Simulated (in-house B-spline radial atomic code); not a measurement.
**Tm³⁹⁺: ionisation energy by several methods**

Aim: the ionisation energy of Tm³⁹⁺ by several methods, each as the difference of two self-consistent energies (Tm³⁹⁺ and the next ion, [Ar] 3d10 4s1).

Method: scalar-relativistic (X2C), several functionals, spin-polarised; spherical all-electron atom at the radial basis limit. Code: in-house B-spline radial atomic code version 1.

**1. The atom as given**

```
element       : thulium (Z = 69)
charge        : +39
electrons     : 30
configuration : [Ar] 3d10 4s2
nucleus       : Fermi, rms radius 5.226 fm
```

The outer shells:

[Ar] 3d10 4s2
```
[Ar] core
3d [↑↓][↑↓][↑↓][↑↓][↑↓]
4s [↑↓]
```

Where spins are not typed, each open shell is filled with up spins first.

**2. r2SCAN, a meta-GGA**

Settings of the run:

```ini
Z = 69
electrons = 30.0
configuration = [Ar] 3d10 4s2
hamiltonian = x2c
method = r2scan
spin_polarised = True
nucleus = fermi
rms_radius = 5.2256
mass_number = 169
atomic_mass = 168.934218956
speed_of_light = 137.035999084
```

Results of the run (chosen fields of its result record, rounded):

```text
{
  "status": "converged",
  "scf [iteration, energy, orbital gradient]": [
    [1, -12622.9811626, 0.141],
    [2, -12622.9869824, 0.00209],
    [3, -12622.9869833, 0.00107],
    [4, -12622.9869835, 0.000548],
    [5, -12622.9869836, 1.59e-05],
    [6, -12622.9869836, 2.96e-06],
    [7, -12622.9869836, 5.92e-08]
  ],
  "energy [hartree]": {"total": -12622.9869836, "kinetic": 14074.1895016, "nuclear": -29139.5114327, "coulomb": 2666.9136273, "xc": -224.578679784},
  "orbitals [hartree, bohr; up spins, the down spins are equal]": [
    ["name", "occ", "eps", "<r>", "<r^2>", "<1/r>", "r_max"],
    ["1s up", 1.0, -2240.4419, 0.019253, 0.00051627, 85.742, 0.011713],
    ["2s up", 1.0, -431.86765, 0.083967, 0.0083943, 19.966, 0.071647],
    ["2p up", 3.0, -389.69457, 0.074754, 0.0068379, 17.187, 0.057953],
    ["3s up", 1.0, -143.90642, 0.21656, 0.053643, 7.3226, 0.20147],
    ["3p up", 3.0, -130.94592, 0.2148, 0.053452, 6.5669, 0.19766],
    ["3d up", 5.0, -115.01935, 0.1943, 0.044017, 6.1495, 0.16077],
    ["4s up", 1.0, -68.846817, 0.43518, 0.21285, 3.5042, 0.43001]
  ],
  "sum_r [bohr^k]": {"-1": 437.0898, "1": 5.190226, "2": 1.352712},
  "radius_at_0.001 [bohr]": 1.0,
  "radius_enclosing [bohr]": {"0.5": 0.1545, "0.9": 0.3237, "0.99": 0.5733},
  "slater [hartree]": {
    "F0(3d up,3d up)": 4.6595,
    "F2(3d up,3d up)": 2.3793,
    "F4(3d up,3d up)": 1.532,
    "F0(3d up,3d down)": 4.6595,
    "F2(3d up,3d down)": 2.3793,
    "F4(3d up,3d down)": 1.532,
    "F0(3d up,4s up)": 2.5827,
    "G2(3d up,4s up)": 0.24479,
    "F0(3d up,4s down)": 2.5827,
    "F0(3d down,3d down)": 4.6595,
    "F2(3d down,3d down)": 2.3793,
    "F4(3d down,3d down)": 1.532,
    "F0(3d down,4s up)": 2.5827,
    "F0(3d down,4s down)": 2.5827,
    "G2(3d down,4s down)": 0.24479,
    "F0(4s up,4s up)": 2.0575,
    "F0(4s up,4s down)": 2.0575,
    "F0(4s down,4s down)": 2.0575
  },
  "ionisation_energy [hartree]": 69.5940147
}
```

Wall time 0.2 s (1 thread, shared host).

The run also solves the next ion with the same method; the record keeps the difference, ionisation_energy. radius_at_0.001 is where the density falls to 0.001 electrons per bohr³. Meta-GGA runs start from a PBE run whose iterations are not counted.

Radial density 4πr²n(r) and radial functions P(r) = rR(r):

| r (bohr) | 4πr²n | 3d down | 4s down |
| --- | --- | --- | --- |
| 0.00149 | 15.45 | 0.0001 | 0.2589 |
| 0.00215 | 24.74 | 0.0002 | 0.3258 |
| 0.00310 | 38.11 | 0.0007 | 0.4004 |
| 0.00446 | 55.52 | 0.0017 | 0.4746 |
| 0.00643 | 75.01 | 0.0046 | 0.5319 |
| 0.00925 | 90.75 | 0.0121 | 0.5411 |
| 0.0133 | 95.27 | 0.0310 | 0.4575 |
| 0.0192 | 86.80 | 0.0781 | 0.2283 |
| 0.0276 | 80.56 | 0.1857 | -0.1552 |
| 0.0398 | 97.81 | 0.4147 | -0.5959 |
| 0.0573 | 121.8 | 0.8346 | -0.7925 |
| 0.0824 | 107.4 | 1.4572 | -0.3761 |
| 0.119 | 87.81 | 2.1059 | 0.6093 |
| 0.171 | 103.2 | 2.3303 | 1.1383 |
| 0.246 | 69.26 | 1.8001 | 0.1255 |
| 0.354 | 19.98 | 0.8443 | -1.5304 |
| 0.510 | 6.007 | 0.1947 | -1.6263 |
| 0.735 | 0.5961 | 0.0164 | -0.5440 |
| 1.06 | 0.004788 | 0.0003 | -0.0489 |
| 1.52 | 1.381e-06 | 0.0000 | -0.0008 |

On the record's full grid the radial density has clear maxima near r = 0.013, 0.057, 0.17 bohr.

**3. B97-1, a global hybrid**

Changes to the settings of step 2:

```diff
@@ -4,3 +4,3 @@
 hamiltonian = x2c
-method = r2scan
+method = b97_1
 spin_polarised = True
```

Main fields:

```text
{
  "status": "converged",
  "iterations": 8,
  "energy [hartree]": {"total": -12622.7974125, "kinetic": 14073.9005901, "nuclear": -29139.3866801, "coulomb": 2667.06794536, "exact_exchange": -46.7211213589, "xc": -177.658146423},
  "orbitals [hartree, bohr; up spins, the down spins are equal]": [
    ["name", "occ", "eps", "<r>"],
    ["1s up", 1.0, -2241.8673, 0.019249],
    ["2s up", 1.0, -432.3339, 0.083974],
    ["2p up", 3.0, -390.17766, 0.074756],
    ["3s up", 1.0, -144.10386, 0.21664],
    ["3p up", 3.0, -131.16374, 0.21488],
    ["3d up", 5.0, -115.31149, 0.19421],
    ["4s up", 1.0, -68.996389, 0.43494]
  ],
  "sum_r [bohr^k]": {"-1": 437.0935, "1": 5.189559, "2": 1.352247},
  "ionisation_energy [hartree]": 69.717485
}
```

Wall time 0.19 s (1 thread, shared host).

**4. ωB97X, a range-separated hybrid**

Changes to the settings of step 3:

```diff
@@ -4,3 +4,3 @@
 hamiltonian = x2c
-method = b97_1
+method = wb97x
 spin_polarised = True
```

Main fields:

```text
{
  "status": "converged",
  "iterations": 8,
  "energy [hartree]": {"total": -12623.8835864, "kinetic": 14076.3742387, "nuclear": -29142.035108, "coulomb": 2667.26169821, "exact_exchange": -39.3590223806, "xc": -186.125392909},
  "orbitals [hartree, bohr; up spins, the down spins are equal]": [
    ["name", "occ", "eps", "<r>"],
    ["1s up", 1.0, -2241.1532, 0.019247],
    ["2s up", 1.0, -432.06032, 0.08397],
    ["2p up", 3.0, -389.95653, 0.074749],
    ["3s up", 1.0, -144.05755, 0.21667],
    ["3p up", 3.0, -131.14775, 0.2149],
    ["3d up", 5.0, -115.32315, 0.19424],
    ["4s up", 1.0, -69.143722, 0.43398]
  ],
  "sum_r [bohr^k]": {"-1": 437.1388, "1": 5.188016, "2": 1.350499},
  "ionisation_energy [hartree]": 69.5407227
}
```

It took 0.38 s on 1 thread, shared host.

**5. r2SCAN0, a global hybrid**

Changes to the settings of step 4:

```diff
@@ -4,3 +4,3 @@
 hamiltonian = x2c
-method = wb97x
+method = r2scan0
 spin_polarised = True
```

Main fields:

```text
{
  "status": "converged",
  "iterations": 6,
  "energy [hartree]": {"total": -12622.8982816, "kinetic": 14073.5453837, "nuclear": -29138.9457641, "coulomb": 2666.99701244, "exact_exchange": -55.6257366676, "xc": -168.869176963},
  "orbitals [hartree, bohr; up spins, the down spins are equal]": [
    ["name", "occ", "eps", "<r>"],
    ["1s up", 1.0, -2245.0325, 0.01925],
    ["2s up", 1.0, -433.63659, 0.083948],
    ["2p up", 3.0, -391.2093, 0.074758],
    ["3s up", 1.0, -144.7291, 0.21642],
    ["3p up", 3.0, -131.63065, 0.21475],
    ["3d up", 5.0, -115.56692, 0.19428],
    ["4s up", 1.0, -69.025404, 0.43547]
  ],
  "sum_r [bohr^k]": {"-1": 437.0793, "1": 5.190038, "2": 1.352683},
  "ionisation_energy [hartree]": 69.5836804
}
```

It took 0.24 s on 1 thread, shared host.

**6. PBE, a GGA**

Changes to the settings of step 5:

```diff
@@ -4,3 +4,3 @@
 hamiltonian = x2c
-method = r2scan0
+method = pbe,pbe
 spin_polarised = True
```

Main fields:

```text
{
  "status": "converged",
  "iterations": 8,
  "energy [hartree]": {"total": -12622.7051933, "kinetic": 14075.0651778, "nuclear": -29140.4533704, "coulomb": 2666.96524997, "xc": -224.282250698},
  "orbitals [hartree, bohr; up spins, the down spins are equal]": [
    ["name", "occ", "eps", "<r>"],
    ["1s up", 1.0, -2237.5598, 0.01925],
    ["2s up", 1.0, -430.55176, 0.083991],
    ["2p up", 3.0, -388.68616, 0.074744],
    ["3s up", 1.0, -143.2796, 0.21681],
    ["3p up", 3.0, -130.49284, 0.21495],
    ["3d up", 5.0, -114.78969, 0.19424],
    ["4s up", 1.0, -68.874237, 0.43456]
  ],
  "sum_r [bohr^k]": {"-1": 437.1127, "1": 5.189769, "2": 1.35224},
  "ionisation_energy [hartree]": 69.7799455
}
```

Run time: 0.12 s. Hardware: 1 thread, shared host.

**7. CAM-B3LYP, a range-separated hybrid**

Changes to the settings of step 6:

```diff
@@ -4,3 +4,3 @@
 hamiltonian = x2c
-method = pbe,pbe
+method = camb3lyp
 spin_polarised = True
```

Main fields:

```text
{
  "status": "converged",
  "iterations": 8,
  "energy [hartree]": {"total": -12623.6731473, "kinetic": 14075.6042832, "nuclear": -29141.1267193, "coulomb": 2667.11107838, "exact_exchange": -44.8369501993, "xc": -180.424839471},
  "orbitals [hartree, bohr; up spins, the down spins are equal]": [
    ["name", "occ", "eps", "<r>"],
    ["1s up", 1.0, -2241.9, 0.019248],
    ["2s up", 1.0, -432.27815, 0.08397],
    ["2p up", 3.0, -390.1711, 0.074744],
    ["3s up", 1.0, -144.1055, 0.21667],
    ["3p up", 3.0, -131.18535, 0.2149],
    ["3d up", 5.0, -115.33745, 0.19423],
    ["4s up", 1.0, -69.110015, 0.43488]
  ],
  "sum_r [bohr^k]": {"-1": 437.1198, "1": 5.189701, "2": 1.352385},
  "ionisation_energy [hartree]": 69.7370411
}
```

It took 0.37 s on 1 thread, shared host.

**8. BHandHLYP, a global hybrid**

Changes to the settings of step 7:

```diff
@@ -4,3 +4,3 @@
 hamiltonian = x2c
-method = camb3lyp
+method = bhandhlyp
 spin_polarised = True
```

Main fields:

```text
{
  "status": "converged",
  "iterations": 8,
  "energy [hartree]": {"total": -12623.1815317, "kinetic": 14074.0386138, "nuclear": -29139.5631344, "coulomb": 2667.1199029, "exact_exchange": -111.251261385, "xc": -113.525652567},
  "orbitals [hartree, bohr; up spins, the down spins are equal]": [
    ["name", "occ", "eps", "<r>"],
    ["1s up", 1.0, -2248.3309, 0.019246],
    ["2s up", 1.0, -434.78317, 0.083939],
    ["2p up", 3.0, -392.25766, 0.074755],
    ["3s up", 1.0, -145.23814, 0.21641],
    ["3p up", 3.0, -132.08762, 0.21479],
    ["3d up", 5.0, -115.99389, 0.19424],
    ["4s up", 1.0, -69.224975, 0.43553]
  ],
  "sum_r [bohr^k]": {"-1": 437.0911, "1": 5.189862, "2": 1.352716},
  "ionisation_energy [hartree]": 69.6630046
}
```

Run time: 0.23 s. Hardware: 1 thread, shared host.

**9. The ladder**

| method | rung | total energy (hartree) | ΔSCF (eV) | −ε highest (eV) | ΔSCF less tabulated (eV) |
| --- | --- | --- | --- | --- | --- |
| PBE | GGA | -12622.7052 | 1898.81 | 1874.16 (4s up) | +9.81 |
| r2SCAN | meta-GGA | -12622.9870 | 1893.75 | 1873.42 (4s up) | +4.75 |
| B97-1 | global hybrid | -12622.7974 | 1897.11 | 1877.49 (4s up) | +8.11 |
| r2SCAN0 | global hybrid | -12622.8983 | 1893.47 | 1878.28 (4s up) | +4.47 |
| BHandHLYP | global hybrid | -12623.1815 | 1895.63 | 1883.71 (4s up) | +6.63 |
| ωB97X | range-separated hybrid | -12623.8836 | 1892.30 | 1881.50 (4s up) | +3.30 |
| CAM-B3LYP | range-separated hybrid | -12623.6731 | 1897.64 | 1880.58 (4s up) | +8.64 |

What this shows: Against the tabulated ionisation energy, 1889 ± 4 eV (tabulated theoretical; NIST Atomic Spectra Database), the best here is ωB97X (+3.30 eV) and the worst PBE (+9.81 eV, or 0.52 %). Mean absolute error by rung (exchange-only levels left out): GGA 9.81 eV, meta-GGA 4.75 eV, global hybrid 6.40 eV, range-separated hybrid 5.97 eV. Relativistic terms that these runs lack can be as large as the gaps between close methods, so the nearest may be so by luck. Spin-orbit coupling is left out.

What each method cost (CPU seconds, one thread, shared host; runs marked * also made radial tables):

| method | CPU time | miss (eV) |
| --- | --- | --- |
| PBE | 0.12 s | +9.81 |
| B97-1 | 0.19 s | +8.11 |
| r2SCAN* | 0.2 s | +4.75 |
| BHandHLYP | 0.23 s | +6.63 |
| r2SCAN0 | 0.24 s | +4.47 |
| CAM-B3LYP | 0.37 s | +8.64 |
| ωB97X | 0.38 s | +3.30 |
